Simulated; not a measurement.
# LaSb: restoring forces

Aim: deform LaSb (atom 2 (Sb) moved by (0.046, 0.046, 0.046) Å) and compute stress, forces and field gradients with LAPW, PAW and all-electron datasets made for the crystal.

Program: an electronic-structure code. Level of theory: DFT r²SCAN, scalar-relativistic. These are calculated values, not measurements.

## 1. Starting point

It takes space group Fm-3m (No. 225, cubic). Conventional cell: a = 6.562 Å, b = 6.562 Å, c = 6.562 Å, α = 90.00°, β = 90.00°, γ = 90.00°. La (site symmetry m-3m) is surrounded by 6 Sb at 3.28 Å. Sb (site symmetry m-3m) has 6 La at 3.28 Å as nearest neighbours.

As a file:

```cif
data_structure
_symmetry_space_group_name_H-M 'Fm-3m'
_symmetry_Int_Tables_number 225
_cell_length_a 6.5624
_cell_length_b 6.5624
_cell_length_c 6.5624
_cell_angle_alpha 90.000
_cell_angle_beta 90.000
_cell_angle_gamma 90.000
_cell_volume 282.61
loop_
_atom_site_label
_atom_site_type_symbol
_atom_site_symmetry_multiplicity
_atom_site_Wyckoff_symbol
_atom_site_fract_x
_atom_site_fract_y
_atom_site_fract_z
_atom_site_occupancy
La1 La 4 a 0.00000 0.00000 0.00000 1
Sb1 Sb 4 b 0.50000 0.00000 0.00000 1
```

The file gives the conventional cell by its symmetry; the runs use the cell typed in the input.

Atoms are numbered in the order of the input: La1, Sb2.

## 2. The deformed structure

Space group Fm-3m before, R3m after.

## 3. All-electron LAPW

Contents of input.yaml:

```yaml
crystal:
  lattice:
    - [0.0, 3.2811892911, 3.2811892911]
    - [3.2811892911, 0.0, 3.2811892911]
    - [3.2811892911, 3.2811892911, 0.0]
  atoms:
    - { symbol: La, position: [0.0, 0.0, 0.0] }
    - { symbol: Sb, position: [0.5070383016, 0.5070383016, 0.5070383016] }
kpoints:
  mp_grid: { grid: [9, 9, 9] }
scf:
  occupations: { method: fermi_dirac, width: 0.05 }
hamiltonian:
  xc: r2scan
  pseudopotentials: { kind: all_electron, lapw: { basis_error: 0.00025 } }
output:
  forces: true
  stress: true
  eigenvalues: true
```

The program printed, cut to the lines that bear on the results:

```text
LAPW: plane waves up to 7.077 Å⁻¹, error target 2.5e-4 eV per atom; small_component_spin mean_spin; Sb in spheres of 1.655 Å, 23 of its electrons in bands, Dirac shells []; La in spheres of 1.580 Å, 29 of its electrons in bands, Dirac shells []
[...]
Pseudopotentials: kind: all_electron
Pseudopotential: La, LAPW, valence charge 29, Koelling and Harmon's equation, gaussian nucleus
Pseudopotential: Sb, LAPW, valence charge 23, Koelling and Harmon's equation, gaussian nucleus
Functional definition: r2SCAN
[...]
Crystal: 2 atoms, lattice volume = 70.652 Å³
Basis set: ecut = 190.79848520232505 eV, 411 PW (Γ), exchange–correlation at level 3
Bands: 32, of which v1, the nominal top of the filled ones, is band 26 counted from 1 (25 counted from 0)
Symmetry: 6 space group operations
Space group: R3m (ITA 160), of the structure as read, at distance tolerance 4.1e-5 Å
k-points: 85 of 729 (time reversal used)
[...]
SCF iter   1: F=—  HF=-407532.357728 eV  |F-HF|=—  |Δ(HF+E_count)|=         —  Δρ=1.82e-2  dr2=5.71e-1  dr2_τ=3.63e-2  ethr=1.10e-3  ⟨swp⟩=2.0  Hψ=17198  notcnv=0
[...]
the basis was enlarged: its passes take 5.0 MiB over the memory plan, 1 of 1 planned eigensolver slots
[...]
the estimated basis errors exceed what lapw.basis_error allows. The state is to be solved again on a larger basis, with plane waves up to 233.412 eV (190.798 eV so far)
[...]
the basis was enlarged: its passes take 3.6 MiB over the memory plan, 1 of 1 planned eigensolver slots
[...]
SCF iter   2: F=-407532.492461 eV  HF=-407532.492459 eV  |F-HF|=2.05e-6  |Δ(HF+E_count)|=   5.89e-6  Δρ=1.40e-5  dr2=1.22e-8  dr2_τ=2.30e-8  ethr=1.10e-10  ⟨swp⟩=3.0  Hψ=9625  notcnv=0
[...]
the run goes on from the SCF that solved its state again
SCF converged after 10 iterations
Free energy (F): -407532.492461 eV
[...]
E sigma→0 (E₀):  -407532.491914 eV
Entropy (-TS):   -0.001093 eV (-0.547 meV/atom)
Fermi energy:    12.016584 eV
[...]
--- Forces (eV/Å), atoms counted from 1 ---
  atom   1  La     0.15162512     0.15162512     0.15162512
  atom   2  Sb    -0.15161320    -0.15161320    -0.15161320
[...]
--- Stress (GPa, compression-positive) ---
        0.121510      -0.040544      -0.040544
       -0.040544       0.121510      -0.040544
       -0.040544      -0.040544       0.121510
  P = ⅓ Tr σ = 0.1215 GPa (1.215 kbar)
--- Band table (eV; the first three rows and the last of 85) ---
[...]
```

Wall time 1.8 min (1 thread, shared host).

In short: pressure 0.12 GPa; no gap; largest force 0.263 eV/Å.

## 4. PAW on the default files

Edit input.yaml of step 3 so:

```diff
@@ -14,3 +14,3 @@
   xc: r2scan
-  pseudopotentials: { kind: all_electron, lapw: { basis_error: 0.00025 } }
+  pseudopotentials: { kind: paw }
 output:
@@ -19 +19,2 @@
   eigenvalues: true
+  efg: { contact_densities: true }
```

The program printed, cut to the lines that bear on the results:

```text
Sb, La: output.efg is read without spin–orbit coupling, which moves field gradients at and beside such atoms by some per cent and up to a factor of two; PAW files take it under magnetization.noncollinear and magnetization.spin_orbit
[...]
Pseudopotentials: kind: paw
Pseudopotential: La, paw, valence charge 11, recommended cutoff 500 eV (meta_gga)
Pseudopotential: Sb, paw, valence charge 15, recommended cutoff 500 eV (meta_gga)
[... 1 set-up line as earlier in the session ...]
[...]
Crystal: 2 atoms, lattice volume = 70.652 Å³
Basis set: ecut = 500 eV, 1807 PW (Γ), exchange–correlation on 144×144×144 points (64 copies of the dense FFT grid, shifted against one another)
Bands: 17, of which v1, the nominal top of the filled ones, is band 13 counted from 1 (12 counted from 0)
[... 2 set-up lines as earlier in the session ...]
[...]
  atom   1  La     0.15145446     0.15145446     0.15145446
  atom   2  Sb    -0.15150483    -0.15150483    -0.15150483
[...]
--- Stress (GPa, compression-positive) ---
        0.106531      -0.040461      -0.040461
       -0.040461       0.106531      -0.040461
       -0.040461      -0.040461       0.106531
  P = ⅓ Tr σ = 0.1065 GPa (1.065 kbar)
--- PAW observables at the nuclei: V_zz in 10²¹ V/m², potentials from the cell's mean, atoms counted from 1 ---
  atom   1  La V_zz =    +0.160620   η = 0.0000   by run symmetry: allowed
            electrostatic potential = -9873.134266 V   contact ρ = 2245795.503499 e/Å³
  atom   2  Sb V_zz =    +0.285410   η = 0.0000   by run symmetry: allowed
            electrostatic potential = -8411.151357 V   contact ρ = 1349209.402153 e/Å³
--- Band table (eV; the first three rows and the last of 85) ---
  k-point 0: bands = ["-24.5470", "-19.0611", "-19.0611", "-19.0325", "-19.0319", "-19.0319", "-7.7273", "-7.7270", "-7.7270", "-0.0002", "9.3404", "9.3477", "9.3477", "10.7297", "10.7297", "10.7543", "11.3071"]
[...]
```

Wall time 35 s (1 thread, shared host).

This run gives: pressure 0.11 GPa; no gap; largest force 0.262 eV/Å; Vzz La1 0.16 (η = 0.00), Sb2 0.29 (η = 0.00) (10²¹ V/m²).

## 5. Datasets made for this crystal

Edit input.yaml of step 4 so:

```diff
@@ -14,3 +14,3 @@
   xc: r2scan
-  pseudopotentials: { kind: paw }
+  pseudopotentials: { kind: all_electron, datasets: crystal }
 output:
```

The program printed, cut to the lines that bear on the results:

```text
[...]
Sb, La: output.efg is read without spin–orbit coupling, which moves field gradients at and beside such atoms by some per cent and up to a factor of two; PAW files take it under magnetization.noncollinear and magnetization.spin_orbit
[...]
[... 1 set-up line as earlier in the session ...]
Pseudopotential: La, paw, valence charge 11, recommended cutoff 260 eV (normal), Koelling and Harmon's equation, gaussian nucleus
Pseudopotential: Sb, paw, valence charge 15, recommended cutoff 260 eV (normal), Koelling and Harmon's equation, gaussian nucleus
[... 1 set-up line as earlier in the session ...]
[...]
Crystal: 2 atoms, lattice volume = 70.652 Å³
Basis set: ecut = 260 eV, 645 PW (Γ), exchange–correlation on 108×108×108 points (27 copies of the dense FFT grid, shifted against one another)
Bands: 17, of which v1, the nominal top of the filled ones, is band 13 counted from 1 (12 counted from 0)
[...]
--- Forces (eV/Å), atoms counted from 1 ---
  atom   1  La     0.15157039     0.15157039     0.15157039
  atom   2  Sb    -0.15164900    -0.15164900    -0.15164900
[...]
--- Stress (GPa, compression-positive) ---
        0.123156      -0.040563      -0.040563
       -0.040563       0.123156      -0.040563
       -0.040563      -0.040563       0.123156
  P = ⅓ Tr σ = 0.1232 GPa (1.232 kbar)
--- PAW observables at the nuclei: V_zz in 10²¹ V/m², potentials from the cell's mean, atoms counted from 1 ---
  atom   1  La V_zz =    +0.161288   η = 0.0000   by run symmetry: allowed
            electrostatic potential = -9873.800011 V   contact ρ = 2242692.274896 e/Å³
  atom   2  Sb V_zz =    +0.297654   η = 0.0000   by run symmetry: allowed
            electrostatic potential = -8411.103398 V   contact ρ = 1347660.354152 e/Å³
--- Band table (eV; the first three rows and the last of 85) ---
  k-point 0: bands = ["-21.8264", "-16.3645", "-16.3645", "-16.3363", "-16.3357", "-16.3357", "-5.0101", "-5.0099", "-5.0099", "2.7155", "12.0604", "12.0678", "12.0678", "13.4434", "13.4434"]
[...]
```

It took 55 s on 1 thread, shared host.

This run gives: pressure 0.12 GPa; no gap; largest force 0.263 eV/Å; Vzz La1 0.16 (η = 0.00), Sb2 0.30 (η = 0.00) (10²¹ V/m²).

## 6. Stress and forces compared

Stress (GPa, compression positive):

```csv
method,xx,yy,zz,yz,xz,xy
LAPW,0.12,0.12,0.12,-0.04,-0.04,-0.04
PAW,0.11,0.11,0.11,-0.04,-0.04,-0.04
crystal datasets,0.12,0.12,0.12,-0.04,-0.04,-0.04
```

Forces (eV/Å):

```csv
atom,LAPW x,LAPW y,LAPW z,PAW x,PAW y,PAW z,crystal datasets x,crystal datasets y,crystal datasets z
La1,0.152,0.152,0.152,0.151,0.151,0.151,0.152,0.152,0.152
Sb2,-0.152,-0.152,-0.152,-0.152,-0.152,-0.152,-0.152,-0.152,-0.152
```

```
          method  pressure (GPa)  largest force (eV/Å)  Vzz La1 (10²¹ V/m²)  Vzz Sb2 (10²¹ V/m²)  SCF cycles, all passes     time
            LAPW            0.12                 0.263                    –                    –                      10  1.8 min
             PAW            0.11                 0.262                 0.16                 0.29                       6     35 s
crystal datasets            0.12                 0.263                 0.16                 0.30                       9     55 s
```

## 7. Summary of results

| quantity | value |
| --- | --- |
| pressure | LAPW 0.12, PAW 0.11, crystal datasets 0.12 GPa |
| largest shear or deviatoric stress (LAPW) | 0.04 GPa |
| force on Sb2 along the move | -0.263 eV/Å |

**Reading.** The force on Sb2 points against the move, a stiffness of 3.28 eV/Å² with all periodic images moving together. No run of the undeformed cell stands beside it, so the pressure holds what the given cell had before the change. Crystal datasets: stress within 0.01 GPa of LAPW, forces within 1 meV/Å. Spin-orbit coupling is left out, though the cell holds La; in elements this heavy it can shift bands and gaps by tenths of an eV.
